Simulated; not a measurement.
**GaH₃+ (quartet): correlated methods under varied settings**

What do other methods and options give for GaH₃+ (quartet) at this geometry, and how long do they take?

Computed with an electronic-structure code, Gaussian basis. Level: the settings change from run to run.

25 further runs of the same task are left out: 5 for a known fault of the program, 7 that didn't finish, 13 set aside as unsound or not needed.

**1. What is computed**

The geometry is a PBE0/def2-TZVP stationary point (not a proven minimum) of the parent state, kept for this charge and spin. No spin-orbit coupling is included. The filled d shell of Ga may be among the frozen orbitals whatever the setting's name suggests; the logs give the count.

4 atoms, charge 1, spin multiplicity 4.

Atoms are counted from 1 here; the program's logs count them from 0.

Bond lengths: Ga1–H2 1.585 Å, Ga1–H3 1.955 Å, Ga1–H4 1.955 Å, H3–H4 0.811 Å. Angles: H2–Ga1–H3 100.5°, H2–Ga1–H4 100.5°, H3–Ga1–H4 23.9°, Ga1–H3–H4 78.0°, Ga1–H4–H3 78.0°.

**2. CCSDT on ROHF/6-31G**

in.yaml reads:

```yaml
crystal:
  periodic: [false, false, false]
  atoms:
    - {symbol: Ga, position_ang: [0.000000, 0.027726, -0.045695]}
    - {symbol: H, position_ang: [0.000000, -1.477599, -0.541473]}
    - {symbol: H, position_ang: [0.405418, -0.220158, 1.851181]}
    - {symbol: H, position_ang: [-0.405418, -0.220158, 1.851181]}
basis:
  gaussian: {orbitals: 6-31G}
total_charge: 1
magnetization: {spin_polarized: false, initial_magnetization: 3}
correlation: {method: ccsdt, electrons: outside_noble_gas, diis_vectors: 4}
scf: {omitted_lower_state_checks: [cluster_reference]}
```

Started as:

```bash
$ dft run in.yaml --threads 1 --pin off --events-out ev --progress --plain --max-ram 2393MiB
```

Log, cut to the lines that bear on the results:

```text
Functional definition: HF
  name "HF"
  cite "Fock, Z. Phys. 61, 126 (1930) doi:10.1007/BF01340294"
  parent pbe
[...]
594 factors; integrals over basis functions are off by at most 1.3e-7 eV
[...]
mean field -52357.93446294 eV, -1924.1186020305 hartree, gradient 3.0e-6 eV, S^2 3.750000; 0 other end points of the search recorded, 0 dependent functions left out
14 core orbitals not correlated: weight in the atoms' cores, before any rotation towards them, 0.991 or more for the frozen orbitals, at most 0.006 for the correlated occupied ones
reference -52357.93446294 eV, -1924.1186020305 hartree; 4, 1 occupied and 17, 20 virtual orbitals, 594 factors
second order -0.62726085 eV of doubles, -0.00339638 eV of singles
cycle   1  -0.80369413 eV  change   -1.7e-1 eV  update   3.7e-2
[...]
cycle  17  -0.92949574 eV  change    1.3e-7 eV  update   2.0e-7
Total energy: -52358.86395868 eV, -1924.1527603689 hartree
Checks for a lower state left out: cluster_reference
```

It took 0.78 s on 1 thread of Intel Xeon 6975P-C, shared host.

From the report: correlation -0.9295 eV; T1 0.022; largest double amplitude 0.08.

**3. CASSCF(3,10)/cc-pVDZ**

in.yaml: that of step 2 with these lines changed.

```diff
@@ -8,6 +8,7 @@
 basis:
-  gaussian: {orbitals: 6-31G}
+  gaussian: {orbitals: cc-pVDZ, point_charges: [{charge: -0.50, position_ang: [3.085, -0.701, 0.137]}]}
 total_charge: 1
 magnetization: {spin_polarized: false, initial_magnetization: 3}
-correlation: {method: ccsdt, electrons: outside_noble_gas, diis_vectors: 4}
-scf: {omitted_lower_state_checks: [cluster_reference]}
+correlation: {active_space: {window: {electrons: 3, orbitals: 10}}}
+accuracy: high
+scf: {lower_state_search: off}
```

Same command.

Log:

```text
Functional definition: HF
  name "HF"
  cite "Fock, Z. Phys. 61, 126 (1930) doi:10.1007/BF01340294"
  parent pbe
  exchange = exact_x
  correlation = 0
these checks for a lower state are left out or cut short: stability, starts, cluster_reference, orbital_swaps, neighbouring_geometries, increment
887 factors; integrals over basis functions are off by at most 4.5e-9 eV
mean field evaluation 1: about -52366.7480 eV, gradient 8.6e0 eV
mean field evaluation 2: about -52366.7580 eV, gradient 8.6e0 eV
mean field evaluation 4: about -52368.5118 eV, gradient 1.8e0 eV
mean field evaluation 8: about -52368.5772 eV, gradient 5.9e-4 eV
mean field -52368.57715089 eV, -1924.5097135989 hartree, gradient 4.8e-8 eV, S^2 3.750000; 0 other end points of the search recorded, 0 dependent functions left out
reference -52368.57715089 eV, -1924.5097135989 hartree; 18, 15 occupied and 24, 27 virtual orbitals, 887 factors
state -52368.76302677 eV, -1924.5165444114 hartree
Total energy: -52368.76302677 eV, -1924.5165444114 hartree
Checks for a lower state left out: stability, starts, cluster_reference, orbital_swaps, neighbouring_geometries, increment
```

It took 1.4 s on 1 thread of Intel Xeon 6975P-C, shared host.

From the report: 120 determinants; active occupations 1.00, 0.99, 0.99, 0.00, 0.00, 0.00, 0.00, 0.00, 0.00, 0.00.

**4. CCSD on UHF/def2-mTZVP**

in.yaml reads:

```yaml
crystal:
  periodic: [false, false, false]
  atoms:
    - {symbol: Ga, position_ang: [0.000000, 0.027726, -0.045695]}
    - {symbol: H, position_ang: [0.000000, -1.477599, -0.541473]}
    - {symbol: H, position_ang: [0.405418, -0.220158, 1.851181]}
    - {symbol: H, position_ang: [-0.405418, -0.220158, 1.851181]}
basis:
  gaussian: {orbitals: def2-mTZVP}
total_charge: 1
magnetization: {spin_polarized: true, initial_magnetization: 3}
correlation: {method: ccsd, electrons: all}
scf: {lower_state_search: off}
output: {forces: true}
```

Same command.

Log, cut to the lines that bear on the results:

```text
Functional definition: HF
  name "HF"
  cite "Fock, Z. Phys. 61, 126 (1930) doi:10.1007/BF01340294"
  parent pbe
[...]
440 factors; integrals over basis functions are off by at most 1.2e-3 eV
[...]
mean field -52367.10290116 eV, -1924.4555359205 hartree, gradient 1.2e-6 eV, S^2 3.752845; 0 other end points of the search recorded, 0 dependent functions left out
reference -52367.10290116 eV, -1924.4555359205 hartree; 18, 15 occupied and 27, 30 virtual orbitals, 440 factors
second order -7.91703975 eV of doubles, -0.00000000 eV of singles
cycle   1  -7.00714727 eV  change    9.1e-1 eV  update   8.8e-2
[...]
cycle  14  -7.52926234 eV  change   -2.4e-6 eV  update   4.7e-7
[...]
Total energy: -52374.63216350 eV, -1924.7322312080 hartree
Atom 0 at     0.000000     0.027726    -0.045695 Å, force     0.000000     4.219887     1.538459 eV/Å
Atom 1 at     0.000000    -1.477599    -0.541473 Å, force     0.000000    -3.947467    -0.842156 eV/Å
Atom 2 at     0.405418    -0.220158     1.851181 Å, force     0.445464    -0.136210    -0.348152 eV/Å
Atom 3 at    -0.405418    -0.220158     1.851181 Å, force    -0.445464    -0.136210    -0.348152 eV/Å
Dipole moment:     0.000000    -0.437886     0.179553 e Å
Checks for a lower state left out: starts, cluster_reference, orbital_swaps, neighbouring_geometries, increment
```

Wall time 6.5 s (1 thread of Intel Xeon 6975P-C, shared host).

From the report: ⟨S²⟩ of the determinant 3.753 (pure quartet: 3.75); correlation -7.5293 eV; T1 0.012; largest double amplitude 0.06.

**5. BCCD on ROHF/cc-pVDZ**

in.yaml: that of step 4 with these lines changed.

```diff
@@ -8,7 +8,7 @@
 basis:
-  gaussian: {orbitals: def2-mTZVP}
+  gaussian: {orbitals: cc-pVDZ}
 total_charge: 1
-magnetization: {spin_polarized: true, initial_magnetization: 3}
-correlation: {method: ccsd, electrons: all}
-scf: {lower_state_search: off}
+magnetization: {spin_polarized: false, initial_magnetization: 3}
+correlation: {method: bccd, electrons: valence}
+scf: {omitted_lower_state_checks: [cluster_reference]}
 output: {forces: true}
```

Same command.

Log, cut to the lines that bear on the results:

```text
Functional definition: HF
  name "HF"
  cite "Fock, Z. Phys. 61, 126 (1930) doi:10.1007/BF01340294"
  parent pbe
[...]
452 factors; integrals over basis functions are off by at most 9.1e-4 eV
[...]
mean field -52366.44607641 eV, -1924.4313980560 hartree, gradient 2.1e-6 eV, S^2 3.750000; 0 other end points of the search recorded, 0 dependent functions left out
9 core orbitals not correlated: weight in the atoms' cores, before any rotation towards them, 1.000 or more for the frozen orbitals, at most 0.000 for the correlated occupied ones
reference -52366.44607641 eV, -1924.4313980560 hartree; 9, 6 occupied and 24, 27 virtual orbitals, 452 factors
second order -1.45509931 eV of doubles, -0.02800464 eV of singles
cycle   1  -1.73870130 eV  change   -2.6e-1 eV  update   4.8e-2
[...]
cycle  13  -1.88741837 eV  change    1.1e-6 eV  update   4.8e-7
[...]
Total energy: -52368.33349478 eV, -1924.5007594019 hartree
Atom 0 at     0.000000     0.027726    -0.045695 Å, force     0.000000     4.073779     1.571979 eV/Å
Atom 1 at     0.000000    -1.477599    -0.541473 Å, force     0.000000    -3.807606    -0.789826 eV/Å
Atom 2 at     0.405418    -0.220158     1.851181 Å, force     0.637652    -0.133087    -0.391076 eV/Å
Atom 3 at    -0.405418    -0.220158     1.851181 Å, force    -0.637652    -0.133087    -0.391076 eV/Å
Dipole moment:    -0.000000    -0.442146     0.170554 e Å
Checks for a lower state left out: cluster_reference
```

Run time: 1.8 s. Hardware: 1 thread of Intel Xeon 6975P-C, shared host.

From the report: correlation -1.8874 eV; largest double amplitude 0.06.

**6. CCSDT(Q) on ROHF/STO-3G**

in.yaml: that of step 5 with these lines changed.

```diff
@@ -8,7 +8,6 @@
 basis:
-  gaussian: {orbitals: cc-pVDZ}
+  gaussian: {orbitals: STO-3G, fitting: {mean_field: def2-universal-jkfit}}
 total_charge: 1
 magnetization: {spin_polarized: false, initial_magnetization: 3}
-correlation: {method: bccd, electrons: valence}
-scf: {omitted_lower_state_checks: [cluster_reference]}
-output: {forces: true}
+correlation: {method: ccsdt_q, electrons: all, diis_vectors: 2}
+scf: {lower_state_search: off}
```

Same command.

Log:

```text
Functional definition: HF
  name "HF"
  cite "Fock, Z. Phys. 61, 126 (1930) doi:10.1007/BF01340294"
  parent pbe
  exchange = exact_x
  correlation = 0
these checks for a lower state are left out or cut short: stability, starts, cluster_reference, orbital_swaps, neighbouring_geometries, increment
320 factors; integrals over basis functions are off by at most 1.6e-2 eV
mean field evaluation 1: about -51763.1784 eV, gradient 2.4e1 eV
mean field evaluation 2: about -51755.1922 eV, gradient 1.9e1 eV
mean field evaluation 4: about -51765.2468 eV, gradient 1.1e1 eV
mean field evaluation 8: about -51765.2468 eV, gradient 1.1e1 eV
mean field evaluation 16: about -51765.9532 eV, gradient 6.0e-7 eV
mean field -51765.95323725 eV, -1902.3636932454 hartree, gradient 6.0e-7 eV, S^2 3.750000; 0 other end points of the search recorded, 0 dependent functions left out
reference -51765.95323725 eV, -1902.3636932454 hartree; 18, 15 occupied and 3, 6 virtual orbitals, 320 factors
second order -0.80480862 eV of doubles, -0.00322715 eV of singles
cycle   1  -1.07962951 eV  change   -2.7e-1 eV  update   4.6e-2
cycle   2  -1.24598065 eV  change   -1.7e-1 eV  update   2.1e-2
cycle   3  -1.25543927 eV  change   -9.5e-3 eV  update   6.6e-3
cycle   4  -1.25836574 eV  change   -2.9e-3 eV  update   3.3e-3
cycle   5  -1.25955415 eV  change   -1.2e-3 eV  update   2.3e-3
cycle   6  -1.26076157 eV  change   -1.2e-3 eV  update   1.9e-3
cycle   7  -1.26152775 eV  change   -7.7e-4 eV  update   1.5e-3
cycle   8  -1.26255693 eV  change   -1.0e-3 eV  update   1.2e-3
cycle   9  -1.26315935 eV  change   -6.0e-4 eV  update   8.9e-4
cycle  10  -1.26346775 eV  change   -3.1e-4 eV  update   6.5e-4
cycle  11  -1.26361476 eV  change   -1.5e-4 eV  update   5.1e-4
cycle  12  -1.26369212 eV  change   -7.7e-5 eV  update   4.2e-4
cycle  13  -1.26370314 eV  change   -1.1e-5 eV  update   3.5e-4
cycle  14  -1.26369569 eV  change    7.5e-6 eV  update   3.1e-4
cycle  15  -1.26367553 eV  change    2.0e-5 eV  update   2.7e-4
cycle  16  -1.26365276 eV  change    2.3e-5 eV  update   2.2e-4
cycle  17  -1.26362471 eV  change    2.8e-5 eV  update   2.0e-4
cycle  18  -1.26359724 eV  change    2.7e-5 eV  update   1.9e-4
cycle  19  -1.26356773 eV  change    3.0e-5 eV  update   1.7e-4
cycle  20  -1.26352958 eV  change    3.8e-5 eV  update   1.6e-4
cycle  21  -1.26348567 eV  change    4.4e-5 eV  update   1.5e-4
cycle  22  -1.26343968 eV  change    4.6e-5 eV  update   1.4e-4
cycle  23  -1.26338930 eV  change    5.0e-5 eV  update   1.4e-4
cycle  24  -1.26334765 eV  change    4.2e-5 eV  update   1.3e-4
cycle  25  -1.26331844 eV  change    2.9e-5 eV  update   1.2e-4
cycle  26  -1.26329995 eV  change    1.8e-5 eV  update   1.1e-4
cycle  27  -1.26329296 eV  change    7.0e-6 eV  update   1.1e-4
cycle  28  -1.26329542 eV  change   -2.5e-6 eV  update   9.9e-5
cycle  29  -1.26330414 eV  change   -8.7e-6 eV  update   9.1e-5
cycle  30  -1.26331805 eV  change   -1.4e-5 eV  update   8.7e-5
cycle  31  -1.26333568 eV  change   -1.8e-5 eV  update   8.4e-5
cycle  32  -1.26335846 eV  change   -2.3e-5 eV  update   8.4e-5
cycle  33  -1.26338470 eV  change   -2.6e-5 eV  update   8.1e-5
cycle  34  -1.26341358 eV  change   -2.9e-5 eV  update   7.5e-5
cycle  35  -1.26344365 eV  change   -3.0e-5 eV  update   8.0e-5
cycle  36  -1.26346983 eV  change   -2.6e-5 eV  update   8.4e-5
cycle  37  -1.26348797 eV  change   -1.8e-5 eV  update   7.2e-5
cycle  38  -1.26349864 eV  change   -1.1e-5 eV  update   6.0e-5
cycle  39  -1.26350243 eV  change   -3.8e-6 eV  update   5.7e-5
cycle  40  -1.26350208 eV  change    3.4e-7 eV  update   5.1e-5
cycle  41  -1.26349928 eV  change    2.8e-6 eV  update   4.0e-5
cycle  42  -1.26349531 eV  change    4.0e-6 eV  update   3.2e-5
cycle  43  -1.26349081 eV  change    4.5e-6 eV  update   2.7e-5
cycle  44  -1.26348627 eV  change    4.5e-6 eV  update   2.6e-5
cycle  45  -1.26348168 eV  change    4.6e-6 eV  update   2.3e-5
cycle  46  -1.26347734 eV  change    4.3e-6 eV  update   1.9e-5
cycle  47  -1.26347300 eV  change    4.3e-6 eV  update   1.9e-5
cycle  48  -1.26346899 eV  change    4.0e-6 eV  update   1.9e-5
cycle  49  -1.26346549 eV  change    3.5e-6 eV  update   1.8e-5
cycle  50  -1.26346252 eV  change    3.0e-6 eV  update   1.6e-5
cycle  51  -1.26346015 eV  change    2.4e-6 eV  update   1.6e-5
cycle  52  -1.26345830 eV  change    1.8e-6 eV  update   1.6e-5
cycle  53  -1.26345695 eV  change    1.4e-6 eV  update   1.5e-5
cycle  54  -1.26345607 eV  change    8.9e-7 eV  update   1.4e-5
cycle  55  -1.26345539 eV  change    6.8e-7 eV  update   1.4e-5
cycle  56  -1.26345490 eV  change    4.9e-7 eV  update   1.5e-5
cycle  57  -1.26345440 eV  change    5.0e-7 eV  update   1.5e-5
cycle  58  -1.26345403 eV  change    3.7e-7 eV  update   1.5e-5
cycle  59  -1.26345357 eV  change    4.5e-7 eV  update   1.5e-5
cycle  60  -1.26345306 eV  change    5.1e-7 eV  update   1.7e-5
cycle  61  -1.26345245 eV  change    6.1e-7 eV  update   1.9e-5
cycle  62  -1.26345186 eV  change    5.9e-7 eV  update   1.7e-5
cycle  63  -1.26345130 eV  change    5.6e-7 eV  update   1.4e-5
cycle  64  -1.26345092 eV  change    3.8e-7 eV  update   1.4e-5
cycle  65  -1.26345070 eV  change    2.3e-7 eV  update   1.3e-5
cycle  66  -1.26345057 eV  change    1.3e-7 eV  update   9.9e-6
cycle  67  -1.26345061 eV  change   -4.6e-8 eV  update   7.6e-6
cycle  68  -1.26345074 eV  change   -1.2e-7 eV  update   7.1e-6
cycle  69  -1.26345088 eV  change   -1.4e-7 eV  update   6.4e-6
cycle  70  -1.26345105 eV  change   -1.7e-7 eV  update   5.3e-6
cycle  71  -1.26345129 eV  change   -2.4e-7 eV  update   4.7e-6
cycle  72  -1.26345158 eV  change   -2.9e-7 eV  update   4.6e-6
cycle  73  -1.26345193 eV  change   -3.5e-7 eV  update   4.5e-6
cycle  74  -1.26345233 eV  change   -4.0e-7 eV  update   4.4e-6
cycle  75  -1.26345289 eV  change   -5.6e-7 eV  update   4.3e-6
cycle  76  -1.26345349 eV  change   -6.0e-7 eV  update   4.2e-6
cycle  77  -1.26345420 eV  change   -7.1e-7 eV  update   4.2e-6
cycle  78  -1.26345511 eV  change   -9.1e-7 eV  update   5.1e-6
cycle  79  -1.26345591 eV  change   -8.0e-7 eV  update   4.5e-6
cycle  80  -1.26345684 eV  change   -9.3e-7 eV  update   4.0e-6
perturbative correction -0.00013297 eV, -0.0000048864 hartree
Total energy: -51767.21682705 eV, -1902.4101293142 hartree
Checks for a lower state left out: stability, starts, cluster_reference, orbital_swaps, neighbouring_geometries, increment
```

Wall time 22 s (1 thread of Intel Xeon 6975P-C, shared host); peak memory 0.95 GiB.

From the report: correlation -1.2636 eV; T1 0.005; largest double amplitude 0.07.

**7. The runs in one table**

```
                                       level         correlated  functions  energy (eV)    time
                         CCSDT on ROHF/6-31G  outside noble gas         35  -52358.8640  0.78 s
CASSCF(3,10)/cc-pVDZ (beside a point charge)                            42  -52368.7630   1.4 s
                      CCSD on UHF/def2-mTZVP                all         45  -52374.6322   6.5 s
                        BCCD on ROHF/cc-pVDZ            valence         42  -52368.3335   1.8 s
                     CCSDT(Q) on ROHF/STO-3G                all         21  -51767.2168    22 s
```

**8. Summary of results**

| quantity | value |
| --- | --- |
| runs | 5 |
| quickest | CCSDT on ROHF/6-31G, 0.78 s |
| slowest | CCSDT(Q) on ROHF/STO-3G, 22 s |

**Reading.** Total energies in different bases, with other cores or another treatment of relativity can't be set against each other. CCSDT(Q) on ROHF/STO-3G took 28 times as long as CCSDT on ROHF/6-31G; the jobs differ in more than the method.
